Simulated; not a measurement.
**Molecular dynamics of Eu2Al5Ag5**

input.yaml

```yaml
accuracy: low
crystal:
  lattice:
    - [-4.578891, -5.672112, 0.0]
    - [4.578891, -5.672112, 0.0]
    - [0.0, 0.0, 10.071286]
  atoms:
    - { symbol: Eu, position: [0.25, 0.25, 0.0] }
    - { symbol: Eu, position: [0.5, 0.5, 0.5] }
    - { symbol: Al, position: [0.25, 0.75, 0.0] }
    - { symbol: Al, position: [0.873385, 0.373385, 0.2536357] }
    - { symbol: Al, position: [0.126615, 0.626615, 0.7463643] }
    - { symbol: Al, position: [0.126615, 0.626615, 0.2536357] }
    - { symbol: Al, position: [0.873385, 0.373385, 0.7463643] }
    - { symbol: Ag, position: [0.25, 0.25, 0.3214942] }
    - { symbol: Ag, position: [0.5, 0.5, 0.8325059] }
    - { symbol: Ag, position: [0.5, 0.5, 0.1674941] }
    - { symbol: Ag, position: [0.25, 0.25, 0.6785058] }
    - { symbol: Ag, position: [0.0, 0.5, 0.5] }
    - { symbol: Eu, position: [0.75, 0.75, 0.0] }
    - { symbol: Eu, position: [0.0, 0.0, 0.5] }
    - { symbol: Al, position: [0.75, 0.25, 0.0] }
    - { symbol: Al, position: [0.373385, 0.873385, 0.2536357] }
    - { symbol: Al, position: [0.626615, 0.126615, 0.7463643] }
    - { symbol: Al, position: [0.626615, 0.126615, 0.2536357] }
    - { symbol: Al, position: [0.373385, 0.873385, 0.7463643] }
    - { symbol: Ag, position: [0.75, 0.75, 0.3214942] }
    - { symbol: Ag, position: [0.0, 0.0, 0.8325059] }
    - { symbol: Ag, position: [0.0, 0.0, 0.1674941] }
    - { symbol: Ag, position: [0.75, 0.75, 0.6785058] }
    - { symbol: Ag, position: [0.5, 0.0, 0.5] }
basis:
  ecutwfc: 420.0
kpoints:
  mp_grid: { grid: [2, 2, 2] }
hamiltonian:
  xc: pbesol
scf:
  occupations: { method: fermi_dirac, width: 0.24 }
  lower_state_search: "off"
md:
  timestep: 2.25
  n_steps: 110
  ensemble: nvt_langevin
  temperature: 2800.0
  initial_velocities: maxwell_boltzmann
  seed: 166079
  friction: 0.02
```

Launched with:

```bash
$ dft run input.yaml --threads 4 --pin off --max-ram 10240MiB --backend cpu --events-out ev --progress --plain --runs-dir out
```

It starts from an unrelaxed structure (largest force component 0.15 eV/Å).

Output, in part (one step line in 2):

```
md step     0: t =     0.00 fs  T =  2683.3 K  F+E_penalty+E_count = -115111.06654362 eV  E_kin = 8.324344 eV  (16 SCF iters)
md step     2: t =     4.50 fs  T =  2613.6 K  F+E_penalty+E_count = -115110.97087206 eV  E_kin = 8.107936 eV  (15 SCF iters)
md step     4: t =     9.00 fs  T =  2356.8 K  F+E_penalty+E_count = -115110.73296035 eV  E_kin = 7.311257 eV  (13 SCF iters)
md step     6: t =    13.50 fs  T =  2336.0 K  F+E_penalty+E_count = -115110.33643366 eV  E_kin = 7.246705 eV  (14 SCF iters)
md step     8: t =    18.00 fs  T =  2475.5 K  F+E_penalty+E_count = -115109.76730592 eV  E_kin = 7.679547 eV  (11 SCF iters)
md step    10: t =    22.50 fs  T =  2265.7 K  F+E_penalty+E_count = -115109.04317235 eV  E_kin = 7.028672 eV  (15 SCF iters)
md step    12: t =    27.00 fs  T =  1807.7 K  F+E_penalty+E_count = -115108.20245958 eV  E_kin = 5.607955 eV  (13 SCF iters)
md step    14: t =    31.50 fs  T =  1767.5 K  F+E_penalty+E_count = -115107.44227826 eV  E_kin = 5.483076 eV  (12 SCF iters)
md step    16: t =    36.00 fs  T =  1839.8 K  F+E_penalty+E_count = -115106.78877304 eV  E_kin = 5.707374 eV  (13 SCF iters)
md step    18: t =    40.50 fs  T =  1913.9 K  F+E_penalty+E_count = -115106.33437635 eV  E_kin = 5.937358 eV  (14 SCF iters)
md step    20: t =    45.00 fs  T =  1785.0 K  F+E_penalty+E_count = -115106.03039136 eV  E_kin = 5.537384 eV  (15 SCF iters)
md step    22: t =    49.50 fs  T =  1786.7 K  F+E_penalty+E_count = -115105.98900975 eV  E_kin = 5.542855 eV  (13 SCF iters)
md step    24: t =    54.00 fs  T =  1951.4 K  F+E_penalty+E_count = -115106.01645581 eV  E_kin = 6.053759 eV  (12 SCF iters)
md step    26: t =    58.50 fs  T =  2003.0 K  F+E_penalty+E_count = -115106.06492974 eV  E_kin = 6.213814 eV  (12 SCF iters)
md step    28: t =    63.00 fs  T =  1791.0 K  F+E_penalty+E_count = -115106.22965836 eV  E_kin = 5.556009 eV  (13 SCF iters)
md step    30: t =    67.50 fs  T =  1990.4 K  F+E_penalty+E_count = -115106.38038802 eV  E_kin = 6.174554 eV  (15 SCF iters)
md step    32: t =    72.00 fs  T =  2399.2 K  F+E_penalty+E_count = -115106.39488089 eV  E_kin = 7.442921 eV  (14 SCF iters)
md step    34: t =    76.50 fs  T =  2460.7 K  F+E_penalty+E_count = -115106.28885766 eV  E_kin = 7.633726 eV  (13 SCF iters)
md step    36: t =    81.00 fs  T =  2254.2 K  F+E_penalty+E_count = -115106.16440645 eV  E_kin = 6.993138 eV  (14 SCF iters)
md step    38: t =    85.50 fs  T =  2250.6 K  F+E_penalty+E_count = -115106.06578685 eV  E_kin = 6.981858 eV  (14 SCF iters)
md step    40: t =    90.00 fs  T =  2327.2 K  F+E_penalty+E_count = -115105.86413183 eV  E_kin = 7.219504 eV  (15 SCF iters)
md step    42: t =    94.50 fs  T =  2078.6 K  F+E_penalty+E_count = -115105.72324725 eV  E_kin = 6.448432 eV  (12 SCF iters)
md step    44: t =    99.00 fs  T =  2214.6 K  F+E_penalty+E_count = -115105.67367721 eV  E_kin = 6.870309 eV  (14 SCF iters)
md step    46: t =   103.50 fs  T =  2136.1 K  F+E_penalty+E_count = -115105.45406074 eV  E_kin = 6.626546 eV  (13 SCF iters)
md step    48: t =   108.00 fs  T =  2320.5 K  F+E_penalty+E_count = -115105.19800514 eV  E_kin = 7.198702 eV  (14 SCF iters)
md step    50: t =   112.50 fs  T =  2271.9 K  F+E_penalty+E_count = -115104.89916785 eV  E_kin = 7.047867 eV  (17 SCF iters)
md step    52: t =   117.00 fs  T =  2367.5 K  F+E_penalty+E_count = -115104.65810661 eV  E_kin = 7.344505 eV  (13 SCF iters)
md step    54: t =   121.50 fs  T =  2728.0 K  F+E_penalty+E_count = -115104.43668311 eV  E_kin = 8.462848 eV  (14 SCF iters)
md step    56: t =   126.00 fs  T =  3272.8 K  F+E_penalty+E_count = -115104.14735972 eV  E_kin = 10.152943 eV  (14 SCF iters)
md step    58: t =   130.50 fs  T =  3457.1 K  F+E_penalty+E_count = -115103.64056532 eV  E_kin = 10.724787 eV  (14 SCF iters)
md step    60: t =   135.00 fs  T =  3042.9 K  F+E_penalty+E_count = -115103.04912363 eV  E_kin = 9.439659 eV  (17 SCF iters)
md step    62: t =   139.50 fs  T =  2821.6 K  F+E_penalty+E_count = -115102.46194929 eV  E_kin = 8.753257 eV  (13 SCF iters)
md step    64: t =   144.00 fs  T =  2982.0 K  F+E_penalty+E_count = -115101.89353580 eV  E_kin = 9.250791 eV  (14 SCF iters)
md step    66: t =   148.50 fs  T =  2877.4 K  F+E_penalty+E_count = -115101.25490532 eV  E_kin = 8.926305 eV  (13 SCF iters)
md step    68: t =   153.00 fs  T =  2432.4 K  F+E_penalty+E_count = -115100.78997610 eV  E_kin = 7.545916 eV  (14 SCF iters)
md step    70: t =   157.50 fs  T =  2339.3 K  F+E_penalty+E_count = -115100.68211660 eV  E_kin = 7.257038 eV  (17 SCF iters)
md step    72: t =   162.00 fs  T =  2539.2 K  F+E_penalty+E_count = -115100.88397542 eV  E_kin = 7.877163 eV  (13 SCF iters)
md step    74: t =   166.50 fs  T =  2523.9 K  F+E_penalty+E_count = -115101.23928464 eV  E_kin = 7.829822 eV  (14 SCF iters)
md step    76: t =   171.00 fs  T =  2645.8 K  F+E_penalty+E_count = -115101.57202225 eV  E_kin = 8.207998 eV  (14 SCF iters)
md step    78: t =   175.50 fs  T =  2514.9 K  F+E_penalty+E_count = -115101.60607017 eV  E_kin = 7.801948 eV  (15 SCF iters)
md step    80: t =   180.00 fs  T =  2642.7 K  F+E_penalty+E_count = -115101.42637920 eV  E_kin = 8.198357 eV  (17 SCF iters)
md step    82: t =   184.50 fs  T =  2652.0 K  F+E_penalty+E_count = -115101.27933421 eV  E_kin = 8.227042 eV  (14 SCF iters)
md step    84: t =   189.00 fs  T =  2502.7 K  F+E_penalty+E_count = -115101.15826236 eV  E_kin = 7.764092 eV  (14 SCF iters)
md step    86: t =   193.50 fs  T =  2761.0 K  F+E_penalty+E_count = -115101.09155957 eV  E_kin = 8.565178 eV  (16 SCF iters)
md step    88: t =   198.00 fs  T =  3158.2 K  F+E_penalty+E_count = -115100.85372017 eV  E_kin = 9.797390 eV  (14 SCF iters)
md step    90: t =   202.50 fs  T =  2685.4 K  F+E_penalty+E_count = -115100.59775841 eV  E_kin = 8.330738 eV  (16 SCF iters)
md step    92: t =   207.00 fs  T =  2668.5 K  F+E_penalty+E_count = -115100.43877493 eV  E_kin = 8.278448 eV  (14 SCF iters)
md step    94: t =   211.50 fs  T =  2618.0 K  F+E_penalty+E_count = -115100.48661601 eV  E_kin = 8.121722 eV  (14 SCF iters)
md step    96: t =   216.00 fs  T =  2759.4 K  F+E_penalty+E_count = -115100.73209882 eV  E_kin = 8.560374 eV  (14 SCF iters)
md step    98: t =   220.50 fs  T =  2694.9 K  F+E_penalty+E_count = -115100.99015406 eV  E_kin = 8.360318 eV  (14 SCF iters)
md step   100: t =   225.00 fs  T =  2594.4 K  F+E_penalty+E_count = -115101.24578621 eV  E_kin = 8.048584 eV  (18 SCF iters)
md step   102: t =   229.50 fs  T =  2877.4 K  F+E_penalty+E_count = -115101.46443010 eV  E_kin = 8.926492 eV  (15 SCF iters)
md step   104: t =   234.00 fs  T =  2780.1 K  F+E_penalty+E_count = -115101.65963245 eV  E_kin = 8.624415 eV  (14 SCF iters)
md step   106: t =   238.50 fs  T =  2838.2 K  F+E_penalty+E_count = -115101.82089603 eV  E_kin = 8.804893 eV  (14 SCF iters)
md step   108: t =   243.00 fs  T =  3328.8 K  F+E_penalty+E_count = -115101.99079641 eV  E_kin = 10.326777 eV  (13 SCF iters)
md step   110: t =   247.50 fs  T =  3024.2 K  F+E_penalty+E_count = -115102.41666025 eV  E_kin = 9.381769 eV  (17 SCF iters)
```

The run went to its last step. A run of 0.25 ps of so small a system gives no equilibrium averages. Spin polarisation was left off. Limits of this set-up: coarse k mesh, magnetic elements without spin, low accuracy level.

Mean squared displacements from the first frame to the last, about the centre of mass: Eu 0.34 Å², Al 0.69 Å², Ag 0.29 Å².

Last frame:

```xyz
24
Lattice="-4.5789 -5.6721 0.0000 4.5789 -5.6721 0.0000 0.0000 0.0000 10.0713" Properties=species:S:1:pos:R:3
Eu -0.551 -2.783 0.690
Eu -0.523 -5.473 5.081
Al 1.788 -6.542 0.235
Al -2.344 -7.440 2.407
Al 2.232 -4.302 8.521
Al 2.915 -4.507 1.732
Al -3.419 -7.384 7.015
Ag -0.162 -3.241 3.515
Ag 0.088 -5.390 8.657
Ag 0.189 -5.590 1.690
Ag -0.331 -3.436 6.793
Ag 2.681 -2.972 4.328
Eu 0.141 -8.449 -0.493
Eu 0.082 -0.190 5.055
Al -2.194 -5.426 0.043
Al 2.510 -6.689 3.107
Al -2.690 -4.891 7.359
Al -2.517 -4.480 2.918
Al 2.672 -7.678 8.154
Ag 0.364 -8.577 2.920
Ag 0.034 -0.053 8.419
Ag 0.361 -0.005 1.071
Ag -0.532 -8.694 6.832
Ag -2.693 -2.646 5.285
```

Time of the run: 21 min on 4 threads of Intel(R) Xeon(R) Platinum 8488C (Sapphire Rapids) (shared host), peak memory 2.8 GiB.
